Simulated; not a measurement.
# SiO2: stress in a strained cell

Aim: deform SiO2 (zz strain of -1 %) and compute stress, forces and field gradients with LAPW, PAW and all-electron datasets made for the crystal.

Program: an electronic-structure code. Level of theory: DFT PBE, scalar-relativistic. These are calculated values, not measurements.

## 1. The structure to begin with

Symmetry: I-42d, No. 122, tetragonal system. Conventional cell: a = 4.748 Å, b = 4.748 Å, c = 7.488 Å, α = 90.00°, β = 90.00°, γ = 90.00°. Si (site symmetry -4) has 4 O at 1.62 Å as nearest neighbours. O (site symmetry 2) has 2 Si at 1.62 Å as nearest neighbours.

As a file:

```cif
data_structure
_symmetry_space_group_name_H-M 'P 1'
_symmetry_Int_Tables_number 1
_cell_length_a 5.0289
_cell_length_b 5.0289
_cell_length_c 5.0289
_cell_angle_alpha 123.661
_cell_angle_beta 123.661
_cell_angle_gamma 83.768
_cell_volume 84.41
loop_
_atom_site_label
_atom_site_type_symbol
_atom_site_fract_x
_atom_site_fract_y
_atom_site_fract_z
_atom_site_occupancy
Si1 Si 0.00000 0.00000 0.00000 1
Si2 Si 0.75000 0.25000 0.50000 1
O1 O 0.99838 0.62500 0.87338 1
O2 O 0.37500 0.24838 0.37338 1
O3 O 0.75162 0.12500 0.12662 1
O4 O 0.87500 0.00162 0.62662 1
```

Atoms are numbered in the order of the input: Si1, Si2, O3, O4, O5, O6.

## 2. The deformed structure

Space group I-42d before, I-42d after.

## 3. All-electron LAPW

Contents of input.yaml:

```yaml
crystal:
  lattice:
    - [-2.37405, 2.37405, 3.70656]
    - [2.37405, -2.37405, 3.70656]
    - [2.37405, 2.37405, -3.70656]
  atoms:
    - { symbol: Si, position: [0.0, 0.0, 0.0] }
    - { symbol: Si, position: [0.75, 0.25, 0.5] }
    - { symbol: O, position: [0.99838, 0.625, 0.87338] }
    - { symbol: O, position: [0.375, 0.24838, 0.37338] }
    - { symbol: O, position: [0.75162, 0.125, 0.12662] }
    - { symbol: O, position: [0.875, 0.00162, 0.62662] }
kpoints:
  mp_grid: { grid: [7, 7, 7] }
  band_path:
    path:
      - [0.0, 0.0, 0.0]
      - [0.0, 0.0, 0.5]
      - [0.25, 0.25, 0.25]
      - [0.0, 0.5, 0.0]
      - [0.0, 0.0, 0.0]
      - [0.5, 0.5, -0.5]
      - [0.3525599173, 0.6474400827, -0.3525599173]
      - [-0.3525599173, 0.3525599173, 0.3525599173]
      - [0.0, 0.0, 0.0]
    npoints: 5
scf:
  occupations: { method: fermi_dirac, width: 0.03 }
hamiltonian:
  xc: pbe
  pseudopotentials: { kind: all_electron, lapw: { basis_error: 0.001 } }
output:
  forces: true
  stress: true
  eigenvalues: true
```

On the command line:

```bash
> dft run input.yaml --threads 2 --pin off --max-ram 6144MiB --backend cpu --events-out ev --progress --plain --runs-dir out
```

Output, shortened:

```text
LAPW: plane waves up to 12.033 Å⁻¹, error target 1.0e-3 eV per atom; small_component_spin mean_spin; O in spheres of 0.779 Å, 8 of its electrons in bands, Dirac shells []; Si in spheres of 0.836 Å, 12 of its electrons in bands, Dirac shells []
[...]
Pseudopotentials: kind: all_electron
Pseudopotential: Si, LAPW, valence charge 12, Koelling and Harmon's equation, gaussian nucleus
Pseudopotential: O, LAPW, valence charge 8, Koelling and Harmon's equation, gaussian nucleus
Functional definition: PBE
[...]
Crystal: 6 atoms, lattice volume = 83.562 Å³
Basis set: ecut = 551.7033291994553 eV, 2455 PW (Γ), exchange–correlation at level 2
Bands: 34, of which v1, the nominal top of the filled ones, is band 28 counted from 1 (27 counted from 0)
Symmetry: 8 space group operations
Space group: I-42d (ITA 122), of the structure as read, at distance tolerance 4.4e-5 Å
k-points: 40 of 343 (time reversal used)
[...]
SCF iter   1: F=—  HF=-23991.069921 eV  |F-HF|=—  |Δ(HF+E_count)|=         —  Δρ=1.35e-1  dr2=1.42e1  ethr=2.54e-2  ⟨swp⟩=2.0  Hψ=9682  notcnv=0
[...]
the basis was enlarged: its passes take 1.3 MiB over the memory plan, 2 of 2 planned eigensolver slots
[...]
SCF iter   8: F=-23984.796736 eV  HF=-23984.796736 eV  |F-HF|=5.25e-8  |Δ(HF+E_count)|=   1.29e-6  Δρ=5.55e-6  dr2=2.75e-8  ethr=7.05e-10  ⟨swp⟩=3.0  Hψ=4377  notcnv=0
[...]
NSCF: frozen V_eff on 41 k-points
SCF converged after 8 iterations
Free energy (F): -23984.796736 eV
[...]
E sigma→0 (E₀):  -23984.796736 eV
Fermi energy:    4.969058 eV
[...]
--- Forces (eV/Å), atoms counted from 1 ---
  atom   1  Si     0.00000000     0.00000000    -0.00000000
  atom   2  Si     0.00000000    -0.00000000    -0.00000000
  atom   3  O      0.00000000     0.24900355     0.00000000
  atom   4  O      0.24900355    -0.00000000     0.00000000
  atom   5  O      0.00000000    -0.24900355     0.00000000
  atom   6  O     -0.24900355    -0.00000000     0.00000000
[...]
--- Stress (GPa, compression-positive) ---
        5.802622       0.000000      -0.000000
        0.000000       5.802622       0.000000
       -0.000000       0.000000       4.417205
  P = ⅓ Tr σ = 5.3408 GPa (53.408 kbar)
--- Band table (eV; the first three rows and the last of 40) ---
[...]
```

Wall time 49 s (2 threads of Intel Xeon 6975P-C (Granite Rapids), shared host); peak memory 0.73 GiB.

Result: pressure 5.34 GPa; gap 6.13 eV, direct at Γ; largest force 0.249 eV/Å.

## 4. PAW with frozen cores

Contents of input.yaml:

```yaml
crystal:
  lattice:
    - [-2.37405, 2.37405, 3.70656]
    - [2.37405, -2.37405, 3.70656]
    - [2.37405, 2.37405, -3.70656]
  atoms:
    - { symbol: Si, position: [0.0, 0.0, 0.0] }
    - { symbol: Si, position: [0.75, 0.25, 0.5] }
    - { symbol: O, position: [0.99838, 0.625, 0.87338] }
    - { symbol: O, position: [0.375, 0.24838, 0.37338] }
    - { symbol: O, position: [0.75162, 0.125, 0.12662] }
    - { symbol: O, position: [0.875, 0.00162, 0.62662] }
kpoints:
  mp_grid: { grid: [7, 7, 7] }
scf:
  occupations: { method: fermi_dirac, width: 0.03 }
hamiltonian:
  xc: pbe
  pseudopotentials: { kind: paw }
output:
  forces: true
  stress: true
  eigenvalues: true
  efg: { contact_densities: true }
```

On the command line:

```bash
> dft run input.yaml --threads 2 --pin off --max-ram 6144MiB --backend cpu --events-out ev --progress --plain --runs-dir out
```

Output:

```text
Engine: dft
Pseudopotentials: kind: paw
Pseudopotential: Si, paw, valence charge 4, recommended cutoff 420 eV (normal)
Pseudopotential: O, paw, valence charge 6, recommended cutoff 420 eV (normal)
[... 1 set-up line as earlier in the session ...]
  parameter kappa = 0.804
  parameter beta = 0.06672455060314922
  exchange = pbe_x(kappa = kappa, mu = beta*pi^2/3)
  correlation = pbe_c(beta = beta)
Crystal: 6 atoms, lattice volume = 83.562 Å³
Basis set: ecut = 420 eV, 1629 PW (Γ), exchange–correlation on 72×72×72 points (8 copies of the dense FFT grid, shifted against one another)
Bands: 22, of which v1, the nominal top of the filled ones, is band 16 counted from 1 (15 counted from 0)
[... 2 set-up lines as earlier in the session ...]
k-points: 40 of 343 (time reversal used)
Non-local potential: Si, projectors of the file, l = 0: 2, l = 1: 2, l = 2: 2
Non-local potential: O, projectors of the file, l = 0: 2, l = 1: 2, l = 2: 1
PAW form: soft (Blöchl's): semilocal exchange-correlation on the pseudo side does not see the compensation charge
PAW one-centre angular grid: Si, 110 points (default); XC on 64 Gauss nodes
PAW one-centre angular grid: O, 110 points (default); XC on 64 Gauss nodes
Initial density: superposition of atomic densities (neutral atoms: chi_scale 0, normalization atom), corrected by the library's trained network
Initial wavefunctions: pseudopotential atomic-orbital guess
Functional: x = pbe(κ = 0.804, μ = 0.2195149727645171), c = pbe(β = 0.06672455060314922)
SCF iter   1: F=—  HF=-3548.103833 eV  |F-HF|=—  |Δ(HF+E_count)|=         —  Δρ=1.03e-3  dr2=2.41e-4  ethr=1.77e-3  ⟨swp⟩=6.8  Hψ=5192  notcnv=0  defer=1
preconditioner: auto → none  [insulator: Δε(μ)=6.128 eV  Ē_g=16.803 eV  σ=0.030 eV  W_gap=1.00  n_scr=14 (ndim 8)  ℏωp=23.0 eV  f_vac=0.205  D(μ)=0.00/eV (n_scr^D=0)  ε∞_Penn≈2.9]
SCF iter   2: F=—  HF=-3548.106464 eV  |F-HF|=—  |Δ(HF+E_count)|=   2.63e-3  Δρ=5.94e-4  dr2=9.48e-5  ethr=7.53e-7  ⟨swp⟩=3.0  Hψ=2262  notcnv=0  defer=66
SCF iter   3: F=—  HF=-3548.106847 eV  |F-HF|=—  |Δ(HF+E_count)|=   3.83e-4  Δρ=2.43e-4  dr2=1.68e-5  ethr=2.96e-7  ⟨swp⟩=2.0  Hψ=1285  notcnv=0  defer=29
automatic band count: iteration 3 solves 21 bands in place of 22: the levels show a gap, and the empty bands left out lie too high to hold charge; the band table lists the bands solved (type scf.n_extra_bands for more)
SCF iter   4: F=—  HF=-3548.106939 eV  |F-HF|=—  |Δ(HF+E_count)|=   9.23e-5  Δρ=6.94e-5  dr2=2.42e-6  ethr=5.24e-8  ⟨swp⟩=2.0  Hψ=1445  notcnv=0  defer=29
SCF iter   5: F=—  HF=-3548.106938 eV  |F-HF|=—  |Δ(HF+E_count)|=   6.43e-7  Δρ=2.63e-5  dr2=2.45e-7  ethr=7.55e-9  ⟨swp⟩=2.0  Hψ=1285  notcnv=0  defer=29
SCF iter   6: F=-3548.106938 eV  HF=-3548.106938 eV  |F-HF|=3.66e-9  |Δ(HF+E_count)|=   3.02e-8  Δρ=1.96e-6  dr2=1.14e-9  ethr=3.13e-10  ⟨swp⟩=8.6  Hψ=3864  notcnv=0
SCF 1 converged in 6 iterations: F = -3548.106938 eV  dr2 = 1.14e-9
SCF converged after 6 iterations
Free energy (F): -3548.106938 eV
Harris-Foulkes:  -3548.106938 eV  (|F-HF|=3.66e-9)
Internal energy: -3548.106938 eV  (E = F + TS)
E sigma→0 (E₀):  -3548.106938 eV
Fermi energy:    4.344080 eV
--- Per-component energies (eV) ---
  E_band       = -169.301790
  E_kinetic    = 806.093258
  E_local      = -2194.359574  (includes V_loc(G=0)·N_el)
  E_nonlocal   = 240.847594
  E_hartree    = 803.064231
  E_xc         = -409.064799
  E_vxc        = -474.845049  (∫ρ·V_xc dr)
  E_paw        = -1662.491615  (= ΣΔE_a)
  E_vpaw       = -153.176534  (= ΣTr[D̂ρ^β])
  E_aug_tail   = 0.010425  (compensation charges beyond the density's cutoff)
  E_ewald      = -1132.206459
  E_smearing   = -0.000000  (= −TS)
  E_closure    = -0.000000  (closes the sum)
  Σ components = -3548.106938   (vs F -3548.106938, Δ=0.00e0)
--- Forces (eV/Å), atoms counted from 1 ---
  atom   1  Si    -0.00000000    -0.00000000     0.00000000
  atom   2  Si     0.00000000     0.00000000     0.00000000
  atom   3  O     -0.00000000     0.24945222    -0.00000000
  atom   4  O      0.24945222     0.00000000     0.00000000
  atom   5  O     -0.00000000    -0.24945222    -0.00000000
  atom   6  O     -0.24945222    -0.00000000     0.00000000
  max |Σ_I F_I| component: 2.78e-17 eV/Å
--- Stress (GPa, compression-positive) ---
        5.813193       0.000000       0.000000
        0.000000       5.813193       0.000000
        0.000000       0.000000       4.438486
  P = ⅓ Tr σ = 5.3550 GPa (53.550 kbar)
--- PAW observables at the nuclei: V_zz in 10²¹ V/m², potentials from the cell's mean, atoms counted from 1 ---
  atom   1  Si V_zz =    -0.466229   η = 0.0000   by run symmetry: allowed
            electrostatic potential = -1354.031438 V   contact ρ = 12801.646979 e/Å³
  atom   2  Si V_zz =    -0.466229   η = 0.0000   by run symmetry: allowed
            electrostatic potential = -1354.031438 V   contact ρ = 12801.646979 e/Å³
  atom   3  O  V_zz =    +8.735305   η = 0.3118   by run symmetry: allowed
            electrostatic potential = -618.257567 V   contact ρ = 2153.927488 e/Å³
  atom   4  O  V_zz =    +8.735305   η = 0.3118   by run symmetry: allowed
            electrostatic potential = -618.257567 V   contact ρ = 2153.927488 e/Å³
  atom   5  O  V_zz =    +8.735305   η = 0.3118   by run symmetry: allowed
            electrostatic potential = -618.257567 V   contact ρ = 2153.927488 e/Å³
  atom   6  O  V_zz =    +8.735305   η = 0.3118   by run symmetry: allowed
            electrostatic potential = -618.257567 V   contact ρ = 2153.927488 e/Å³
--- Band table (eV; the first three rows and the last of 40) ---
  k-point 0: bands = ["-17.8867", "-15.7331", "-15.7331", "-15.7235", "-7.5346", "-4.0303", "-4.0303", "-3.7328", "-1.2481", "-0.7537", "-0.1087", "-0.1087", "-0.0630", "0.2102", "1.2365", "1.2365", "7.3635", "10.0315", "12.7298", "12.7298", "12.8320"]
  k-point 1: bands = ["-17.7970", "-15.8683", "-15.7449", "-15.7333", "-7.3452", "-4.2354", "-3.9289", "-3.6017", "-1.3239", "-0.6709", "-0.4094", "-0.1546", "-0.0997", "0.3485", "1.2003", "1.2007", "7.8411", "10.3437", "12.0120", "12.5485", "12.8360"]
  k-point 2: bands = ["-17.5394", "-16.2189", "-15.7705", "-15.7609", "-6.8304", "-4.6951", "-3.6708", "-3.4103", "-1.4834", "-0.8894", "-0.5451", "-0.4253", "0.0132", "0.5465", "1.1068", "1.1215", "8.9981", "11.0778", "11.4523", "11.9723", "12.7412"]
  k-point 39: bands = ["-16.9924", "-16.8961", "-15.7783", "-15.7658", "-5.6167", "-5.3986", "-3.4651", "-3.3945", "-1.3428", "-1.0726", "-0.8215", "-0.3849", "-0.2713", "-0.0897", "1.0579", "1.1162", "10.4438", "10.5399", "10.9120", "11.1194", "13.3274"]
```

Run time: 2.2 s. Hardware: 2 threads of Intel Xeon 6975P-C (Granite Rapids), shared host; peak memory 0.4 GiB.

Result: pressure 5.35 GPa; gap on the k mesh 6.13 eV (an odd mesh misses the zone boundary); largest force 0.249 eV/Å; Vzz Si1 -0.47 (η = 0.00), O3 8.74 (η = 0.31) (10²¹ V/m²).

## 5. All-electron PAW on datasets made for the crystal

input.yaml: that of step 4 with these lines changed.

```diff
@@ -18,3 +18,3 @@
   xc: pbe
-  pseudopotentials: { kind: paw }
+  pseudopotentials: { kind: all_electron, datasets: crystal }
 output:
```

On the command line:

```bash
> dft run input.yaml --threads 2 --pin off --max-ram 6144MiB --backend cpu --events-out ev --progress --plain --runs-dir out
```

Output:

```text
hamiltonian.pseudopotentials.datasets: crystal makes datasets for this crystal and solves the spheres of its atoms anew in each pass: cutoff 560.0 eV, the density's 2800.0 eV; for an error of 0.50 meV an atom under PBE, 3.0 meV for the cell; an energy difference from a run of another recipe may be off by several times the error for the cell, under r2SCAN by more, where some 0.1 meV an atom stays at smaller errors; O in spheres of 0.847 Å, 6 of its electrons in bands; Si in spheres of 0.762 Å, 4 of its electrons in bands, 8 on its site; only band paths and densities of states list, in semicore columns, the levels of the semicore shells that are solved separately: 2s of Si, 2p of Si
[... 2 set-up lines as earlier in the session ...]
Pseudopotential: Si, paw, valence charge 12, recommended cutoff 560 eV (normal), Koelling and Harmon's equation, gaussian nucleus
Pseudopotential: O, paw, valence charge 6, recommended cutoff 560 eV (normal), Koelling and Harmon's equation, gaussian nucleus
[... 5 set-up lines as earlier in the session ...]
Crystal: 6 atoms, lattice volume = 83.562 Å³
Basis set: ecut = 560 eV, 2503 PW (Γ), exchange–correlation on 90×90×90 points (8 copies of the dense FFT grid, shifted against one another)
Bands: 22, of which v1, the nominal top of the filled ones, is band 16 counted from 1 (15 counted from 0)
[... 2 set-up lines as earlier in the session ...]
k-points: 40 of 343 (time reversal used)
Non-local potential: Si, projectors of the file, l = 0: 1, l = 1: 1
Non-local potential: O, projectors of the file, l = 0: 1, l = 1: 2
[... 1 set-up line as earlier in the session ...]
PAW one-centre angular grid: Si, 110 points (default); XC on its mesh's 1805 points in the sphere
PAW one-centre angular grid: O, 110 points (default); XC on its mesh's 1889 points in the sphere
Initial density: superposition of atomic densities (neutral atoms: chi_scale 0, normalization atom)
[... 2 set-up lines as earlier in the session ...]
iter 1 solved again at ethr=6.73e-2 eV; its pass at ethr=1.00e-1 eV (dr2=2.15e1 eV) is discarded
SCF iter   1: F=—  HF=-23990.731432 eV  |F-HF|=—  |Δ(HF+E_count)|=         —  Δρ=1.71e-1  dr2=2.09e1  ethr=6.73e-2  ⟨swp⟩=2.0  Hψ=5127  notcnv=0
preconditioner: auto → none  [insulator: Δε(μ)=8.044 eV  Ē_g=18.468 eV  σ=0.030 eV  W_gap=1.00  n_scr=14 (ndim 8)  ℏωp=23.0 eV  f_vac=0.089  D(μ)=0.00/eV (n_scr^D=0)  ε∞_Penn≈2.5]
SCF iter   2: F=—  HF=-23985.407584 eV  |F-HF|=—  |Δ(HF+E_count)|=    5.32e0  Δρ=8.01e-2  dr2=2.34e0  ethr=6.52e-2  ⟨swp⟩=3.8  Hψ=2615  notcnv=0
iter 3 solved again at ethr=5.49e-4 eV; its pass at ethr=7.31e-3 eV (dr2=1.76e-1 eV) is discarded
SCF iter   3: F=—  HF=-23984.770923 eV  |F-HF|=—  |Δ(HF+E_count)|=   6.37e-1  Δρ=2.10e-2  dr2=1.73e-1  ethr=5.49e-4  ⟨swp⟩=3.1  Hψ=4227  notcnv=0  defer=14
SCF iter   4: F=—  HF=-23984.797206 eV  |F-HF|=—  |Δ(HF+E_count)|=   2.63e-2  Δρ=1.72e-3  dr2=2.23e-3  ethr=5.41e-4  ⟨swp⟩=4.1  Hψ=2026  notcnv=0  defer=12
SCF iter   5: F=—  HF=-23984.798712 eV  |F-HF|=—  |Δ(HF+E_count)|=   1.51e-3  Δρ=4.80e-4  dr2=1.45e-4  ethr=6.96e-6  ⟨swp⟩=4.4  Hψ=2535  notcnv=0  defer=24
SCF iter   6: F=—  HF=-23984.798714 eV  |F-HF|=—  |Δ(HF+E_count)|=   2.35e-6  Δρ=1.58e-4  dr2=8.15e-6  ethr=4.53e-7  ⟨swp⟩=3.2  Hψ=2092  notcnv=0  defer=8
SCF iter   7: F=—  HF=-23984.798728 eV  |F-HF|=—  |Δ(HF+E_count)|=   1.34e-5  Δρ=2.12e-5  dr2=2.46e-7  ethr=2.55e-8  ⟨swp⟩=3.1  Hψ=2115  notcnv=0  defer=4
SCF iter   8: F=-23984.798728 eV  HF=-23984.798728 eV  |F-HF|=2.95e-8  |Δ(HF+E_count)|=   1.35e-7  Δρ=7.96e-6  dr2=3.88e-8  ethr=7.68e-10  ⟨swp⟩=3.1  Hψ=2173  notcnv=0  defer=4
SCF 1 converged in 8 iterations: F = -23984.798724 eV  dr2 = 3.88e-8
  Residual-converged pass: ⟨swp⟩=4.0  Hψ=2274  notcnv=0  max |occ|·‖R‖ = 6.6e-6 eV (tolerance 6.7e-6 eV)  dr2=4.32e-8  dr2_onsite=2.27e-8  max |Δocc| = 0.0e0
SCF converged after 8 iterations
Free energy (F): -23984.798724 eV
Harris-Foulkes:  -23984.798724 eV  (|F-HF|=2.95e-8)
Internal energy: -23984.798724 eV  (E = F + TS)
E sigma→0 (E₀):  -23984.798724 eV
Past the cutoff: the bands carry plane waves up to 1.75 times it, of which those up to 1.5 times it add -0.000099 eV an atom, each by itself; the spheres take 0.000123 eV an atom off the energy for waves past 1.75 times it
By the cutoff:   a pressure is off by up to 0.006 GPa (1.2 times the spheres' own share and the shells' term, over an atom's volume, and 0.004 GPa: a bound that held against runs at twice the plane waves)
Past the cutoffs: a stress includes 0.0020 GPa for waves and charges beyond them, in addition to the slope of what the spheres take
In the spheres:  the bands' charges fall short by 1.3e-7 e at most (sound up to 1e-3), those of shells solved beside the bands by 2.0e-7 e (sound up to 5e-4)
Fermi energy:    4.969030 eV
--- Per-component energies (eV) ---
  The terms above E_closure are by the made datasets' own strengths, without shells solved beside the bands.
--- Forces (eV/Å), atoms counted from 1 ---
  atom   1  Si     0.00000000    -0.00000000    -0.00000000
  atom   2  Si     0.00000000     0.00000000    -0.00000000
  atom   3  O     -0.00000000     0.24937823     0.00000000
  atom   4  O      0.24937823     0.00000000     0.00000000
  atom   5  O      0.00000000    -0.24937823     0.00000000
  atom   6  O     -0.24937823    -0.00000000     0.00000000
  max |Σ_I F_I| component: 2.78e-17 eV/Å
--- Stress (GPa, compression-positive) ---
        5.803897       0.000000       0.000000
        0.000000       5.803897       0.000000
        0.000000       0.000000       4.418954
  P = ⅓ Tr σ = 5.3422 GPa (53.422 kbar)
  It holds what live shells' own plane waves past their cutoff add
--- PAW observables at the nuclei: V_zz in 10²¹ V/m², potentials from the cell's mean, atoms counted from 1 ---
  atom   1  Si V_zz =    -0.473123   η = 0.0000   by run symmetry: allowed
            electrostatic potential = -1354.075428 V   contact ρ = 12810.572374 e/Å³
  atom   2  Si V_zz =    -0.473123   η = 0.0000   by run symmetry: allowed
            electrostatic potential = -1354.075428 V   contact ρ = 12810.572374 e/Å³
  atom   3  O  V_zz =    +8.504015   η = 0.3103   by run symmetry: allowed
            electrostatic potential = -618.266571 V   contact ρ = 2154.433071 e/Å³
  atom   4  O  V_zz =    +8.504015   η = 0.3103   by run symmetry: allowed
            electrostatic potential = -618.266571 V   contact ρ = 2154.433085 e/Å³
  atom   5  O  V_zz =    +8.504015   η = 0.3103   by run symmetry: allowed
            electrostatic potential = -618.266571 V   contact ρ = 2154.433071 e/Å³
  atom   6  O  V_zz =    +8.504015   η = 0.3103   by run symmetry: allowed
            electrostatic potential = -618.266571 V   contact ρ = 2154.433085 e/Å³
--- Band table (eV; the first three rows and the last of 40) ---
  k-point 0: bands = ["-17.2598", "-15.1082", "-15.1082", "-15.0983", "-6.9134", "-3.4085", "-3.4085", "-3.1113", "-0.6278", "-0.1325", "0.5106", "0.5106", "0.5569", "0.8285", "1.8579", "1.8579", "7.9923", "10.6445", "13.3447", "13.3447"]
  k-point 1: bands = ["-17.1701", "-15.2432", "-15.1200", "-15.1082", "-6.7240", "-3.6137", "-3.3070", "-2.9801", "-0.7034", "-0.0499", "0.2105", "0.4654", "0.5200", "0.9676", "1.8215", "1.8219", "8.4699", "10.9566", "12.6333", "13.1678"]
  k-point 2: bands = ["-16.9127", "-15.5934", "-15.1455", "-15.1358", "-6.2094", "-4.0737", "-3.0489", "-2.7887", "-0.8627", "-0.2693", "0.0756", "0.1955", "0.6338", "1.1663", "1.7279", "1.7425", "9.6268", "11.6899", "12.0719", "12.5916"]
  k-point 39: bands = ["-16.3660", "-16.2699", "-15.1534", "-15.1409", "-4.9962", "-4.7781", "-2.8429", "-2.7723", "-0.7218", "-0.4518", "-0.2010", "0.2355", "0.3492", "0.5308", "1.6789", "1.7372", "11.0687", "11.1643", "11.5269", "11.7339"]
```

Wall time 12 s (2 threads of Intel Xeon 6975P-C (Granite Rapids), shared host); peak memory 1 GiB.

In short: pressure 5.34 GPa; gap on the k mesh 6.13 eV (an odd mesh misses the zone boundary); largest force 0.249 eV/Å; Vzz Si1 -0.47 (η = 0.00), O3 8.50 (η = 0.31) (10²¹ V/m²).

## 6. Stress and forces compared

Stress (GPa, compression positive):

```
          method    xx    yy    zz    yz    xz    xy
            LAPW  5.80  5.80  4.42  0.00  0.00  0.00
             PAW  5.81  5.81  4.44  0.00  0.00  0.00
crystal datasets  5.80  5.80  4.42  0.00  0.00  0.00
```

Forces (eV/Å):

```
atom  LAPW x  LAPW y  LAPW z   PAW x   PAW y  PAW z  crystal datasets x  crystal datasets y  crystal datasets z
 Si1   0.000   0.000   0.000   0.000   0.000  0.000               0.000               0.000               0.000
 Si2   0.000   0.000   0.000   0.000   0.000  0.000               0.000               0.000               0.000
  O3   0.000   0.249   0.000   0.000   0.249  0.000               0.000               0.249               0.000
  O4   0.249   0.000   0.000   0.249   0.000  0.000               0.249               0.000               0.000
  O5   0.000  -0.249   0.000   0.000  -0.249  0.000               0.000              -0.249               0.000
  O6  -0.249   0.000   0.000  -0.249   0.000  0.000              -0.249               0.000               0.000
```

| method | pressure (GPa) | gap on the k mesh (eV) | largest force (eV/Å) | Vzz Si1 (10²¹ V/m²) | Vzz O3 (10²¹ V/m²) | SCF cycles, all passes |
| --- | --- | --- | --- | --- | --- | --- |
| LAPW | 5.34 | 6.13 | 0.249 | – | – | 8 |
| PAW | 5.35 | 6.13 | 0.249 | -0.47 | 8.74 | 6 |
| crystal datasets | 5.34 | 6.13 | 0.249 | -0.47 | 8.50 | 8 |

## 7. What came out

| quantity | value |
| --- | --- |
| pressure | LAPW 5.34, PAW 5.35, crystal datasets 5.34 GPa |
| largest shear or deviatoric stress (LAPW) | 0.92 GPa |

The largest part of the stress beyond the pressure is 0.92 GPa in size, in the zz component; the atoms are carried along and not relaxed. No run of the undeformed cell stands beside it, so the pressure holds what the given cell had before the change. PAW: stress within 0.02 GPa of LAPW, forces within 1 meV/Å. Crystal datasets: stress within 0.01 GPa of LAPW, forces within 1 meV/Å.
